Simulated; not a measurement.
Crystal: CaWO3.

```
CELL_PARAMETERS angstrom
2.97977 -2.81545 0.00000
2.97977 2.81545 0.00000
-0.10908 0.00000 4.12724
ATOMIC_POSITIONS crystal
W 0.97308 0.97308 0.99236
Ca 0.55079 0.55079 0.50026
O 0.46935 0.93870 0.98168
O 0.93870 0.46935 0.98168
O 0.94856 0.94856 0.48941
```

The cell comes from a database or a generator and needn't be the stable form of this composition.

* Program: an electronic-structure code
* Task: single point
* Functional: PBE
* Potentials or basis: built-in PAW
* Cutoff: 420 eV (not typed: the program's choice for these potentials)
* k mesh: 7 × 7 × 7
* Occupations: fermi-dirac, width 0.05 eV
* Spin: no spin polarisation

On this cell: pressure -13.2 GPa; largest force 1.132 eV/Å; band gap on the k mesh none (metal or under the smearing width).

The same run follows on a disturbed copy (atoms moved at random, drawn with an rms of 0.05 Å):

```
W Ca O
1.0
     2.97977   -2.81545    0.00000
     2.97977    2.81545    0.00000
    -0.10908    0.00000    4.12724
W Ca O
1 1 3
Direct
  0.96951 0.96885 0.98553
  0.56046 0.55970 0.49449
  0.47590 0.93705 0.98713
  0.92961 0.46524 0.96909
  0.94616 0.93716 0.48562
```

What does the disturbed cell give?

The energy (extrapolated to zero smearing) moves by +10.4 meV/atom; pressure -12.0 GPa; largest force 1.181 eV/Å; band gap on the k mesh none (metal or under the smearing width).

Forces in eV/Å, atoms in the order of the input:
```
W   -0.757 -0.282 -0.131
Ca  -0.179  0.031 -0.129
O   -0.226  1.159 -0.032
O    0.191 -0.924  0.382
O    0.970  0.015 -0.090
```

Stress tensor (GPa, compression positive):
```
-11.04   0.45   1.46
  0.45 -12.17  -0.18
  1.46  -0.18 -12.70
```

Caveats: forces of over 1 eV/Å show positions far from the minimum, so gaps and moduli don't describe the material at rest (some runs).

Of two timed runs behind this (PBE single point; inputs of 5 atoms), the shorter needed 9.5 s of wall time and the longer 16 s, on 2 threads of Arm Neoverse V1. Launch command: `dft run input.yaml --threads 2 --pin off --max-ram 5120MiB --backend cpu --events-out ev --progress --plain --runs-dir out`. The hosts were shared with other jobs. The program was a development build.
